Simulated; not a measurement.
# [MoO3F]-: trial inputs and their diagnosis

Aim: try 2 inputs for [MoO3F]- as typed, read how each ends, and find what has to change.

The runs use an electronic-structure code, Gaussian basis; the settings change from run to run.

## Step 1: The relaxed structure

The structure was relaxed beforehand with r2SCAN-D4/def2-SVPD. Mo takes a core potential in def2 sets; no spin-orbit term is included.

5 atoms, charge -1, spin multiplicity 1.

Atoms are counted from 1 here; the program's logs count them from 0.

Bond lengths: Mo1–O2 1.731 Å, Mo1–O3 1.731 Å, Mo1–O4 1.731 Å, Mo1–F5 1.913 Å. Angles: O2–Mo1–O3 109.7°, O2–Mo1–O4 109.7°, O2–Mo1–F5 109.2°, O3–Mo1–O4 109.7°, O3–Mo1–F5 109.2°, O4–Mo1–F5 109.2°.

Geometry (Å):

```
Mo    0.0193    0.0333    0.0139
O     0.0263    0.0083    1.7443
O     1.6459    0.0365   -0.5770
O    -0.8086    1.4458   -0.5467
F    -0.8828   -1.5239   -0.6344
```

## Step 2: Attempt 1

The input, in.yaml:

```yaml
crystal:
  periodic: [false, false, false]
  atoms:
    - {symbol: Mo, position_ang: [0.019266, 0.033251, 0.013866]}
    - {symbol: O, position_ang: [0.026261, 0.008273, 1.744258]}
    - {symbol: O, position_ang: [1.645867, 0.036517, -0.576976]}
    - {symbol: O, position_ang: [-0.808598, 1.445817, -0.546690]}
    - {symbol: F, position_ang: [-0.882797, -1.523858, -0.634449]}
basis:
  gaussian: {orbitals: def2-TZVP}
total_charge: -1
hamiltonian: {xc: {name: SVWN5}}
outputs: {forces: true}
output: {forces: true}
```

Run with:

```console
> dft run in.yaml --threads 4 --pin off --events-out ev --progress --plain --max-ram 3916MiB
```

Log:

```text
Error: YAML parse error: error: line 13 column 1: unknown field `outputs`, expected one of crystal, accuracy, basis, kpoints, hamiltonian, magnetization, projection, total_charge, correlation, batch, efield, external_charges, scf, relax, neb, saddle, md, ramp, phonons, dielectric, real_time, elastic, magnetic_configurations, gw, evaluate, workflow, output, checkpoint, execution
  --> <input>:13:1
   |
11 | total_charge: -1
12 | hamiltonian: {xc: {name: SVWN5}}
13 | outputs: {forces: true}
   | ^ unknown field `outputs`, expected one of crystal, accuracy, basis, kpoints, hamiltonian, magnetization, projection, total_charge, correlation, batch, efield, external_charges, scf, relax, neb, saddle, md, ramp, phonons, dielectric, real_time, elastic, magnetic_configurations, gw, evaluate, workflow, output, checkpoint, execution
14 | output: {forces: true}
   |
```

Run time: 0.05 s. Hardware: 4 threads of Arm Neoverse V2, shared host.

**Diagnosis.** The program refused the input. The input holds a key that doesn't belong there. 

## Step 3: Attempt 2

The input, in.yaml:

```yaml
crystal:
  periodic: [false, false, false]
  atoms:
    - {symbol: Mo, position_ang: [0.013486, 0.023276, 0.009706]}
    - {symbol: O, position_ang: [0.018383, 0.004964, 1.046555]}
    - {symbol: O, position_ang: [0.987520, 0.025562, -0.346185]}
    - {symbol: O, position_ang: [-0.485159, 0.867490, -0.328014]}
    - {symbol: F, position_ang: [-0.617958, -1.066701, -0.380669]}
basis:
  gaussian: {orbitals: def2-TZVP}
total_charge: -1
hamiltonian: {xc: {name: wB97M-V}}
scf: {lower_state_search: off}
output: {forces: true}
```

Same command.

Log:

```text
Functional definition: wB97M-V
  name "wB97M-V"
  cite "Mardirossian & Head-Gordon, J. Chem. Phys. 144, 214110 (2016) doi:10.1063/1.4952647"
  cite "Becke, J. Chem. Phys. 107, 8554 (1997) doi:10.1063/1.475007"
  cite "Vydrov & Van Voorhis, J. Chem. Phys. 133, 244103 (2010) doi:10.1063/1.3521275"
  # Of w^i u^j: cxij and so on, Table III.
  parameter omega = 0.3/bohr
  parameter cx = 0.15
  parameter cx01 = 1.007
  parameter cx10 = 0.259
  parameter css00 = 0.443
  parameter css04 = -1.437
  parameter css10 = -4.535
  parameter css20 = -3.390
  parameter css43 = 4.278
  parameter cos00 = 1.000
  parameter cos10 = 1.358
  parameter cos20 = 2.924
  parameter cos21 = -8.812
  parameter cos60 = -1.390
  parameter cos61 = 9.142
  parameter b = 6.0
  parameter c = 0.01
  gx(w, u) = 1 - cx + cx01*u + cx10*w
  gss(w, u) = css00 + css04*u^4 + css10*w + css20*w^2 + css43*w^4*u^3
  gos(w, u) = cos00 + cos10*w + (cos20 + cos21*u)*w^2 + (cos60 + cos61*u)*w^6
  exchange = spin_sum(e_x_unif_sr(omega)*gx(b97_w, b97_u_x)) + cx*exact_x_sr(omega) + exact_x_lr(omega)
  correlation = spin_sum(e_c_pw_mod_same_spin*gss(b97_w, b97_u_same))
      + integral(e_c_pw_mod_opposite_spin*gos(b97_w_opposite, b97_u_opposite)) + vv10(b, c)
these checks for a lower state are left out or cut short: stability, starts, cluster_reference, orbital_swaps, neighbouring_geometries, increment
944 factors; their error is unknown
192 factors; integrals over basis functions are off by at most 6.6e-6 eV
mean field evaluation 1: about -10561.6043 eV, gradient 6.9e1 eV
mean field evaluation 2: about -10562.8854 eV, gradient 5.8e1 eV
mean field evaluation 4: about -10567.6912 eV, gradient 4.4e0 eV
mean field evaluation 8: about -10567.7648 eV, gradient 1.3e-1 eV
mean field evaluation 16: about -10567.8168 eV, gradient 1.5e-3 eV
mean field -10567.81679152 eV, -388.3601039648 hartree, gradient 8.8e-6 eV, S^2 0.000000; 0 other end points of the search recorded, 0 dependent functions left out
the calculation of the forces begins
reference -10567.81682443 eV, -388.3601051744 hartree; 24, 24 occupied and 140, 140 virtual orbitals, 944 factors
Total energy: -10567.81682443 eV, -388.3601051744 hartree
Atom 0 at     0.013486     0.023276     0.009706 Å, force   -76.566351  -132.449786   -59.383944 eV/Å
Atom 1 at     0.018383     0.004964     1.046555 Å, force     8.526750     9.584228   209.937811 eV/Å
Atom 2 at     0.987520     0.025562    -0.346185 Å, force   200.264270    14.011862   -64.527228 eV/Å
Atom 3 at    -0.485159     0.867490    -0.328014 Å, force   -90.735839   180.446519   -60.912711 eV/Å
Atom 4 at    -0.617958    -1.066701    -0.380669 Å, force   -41.488830   -71.592822   -25.113928 eV/Å
Dipole moment:     0.130197     0.229438     0.172411 e Å
Checks for a lower state left out: stability, starts, cluster_reference, orbital_swaps, neighbouring_geometries, increment
```

Run time: 4.8 s. Hardware: 4 threads of Arm Neoverse V2, shared host.

Diagnosis: The run converged, but a converged run isn't a right one. The geometry is squeezed well below its size. The shortest distance is 1.04 Å (Mo1–O4), against 1.73 Å in the relaxed molecule. Its energy is no property of the relaxed molecule. To mend it, use the relaxed coordinates.

## Step 4: How the tries ended

```
attempt              level      ended                                            cause    time
      1    SVWN5/def2-TZVP    refused  the input holds a key that doesn't belong there  0.05 s
      2  wB97M-V/def2-TZVP  converged     the geometry is squeezed well below its size   4.8 s
```

In words: 1 refused, 1 converged. A refusal costs next to no computing time. The dangerous case is the input that converges on a wrong geometry, charge, spin, basis or grid: often only a look at the input shows it.
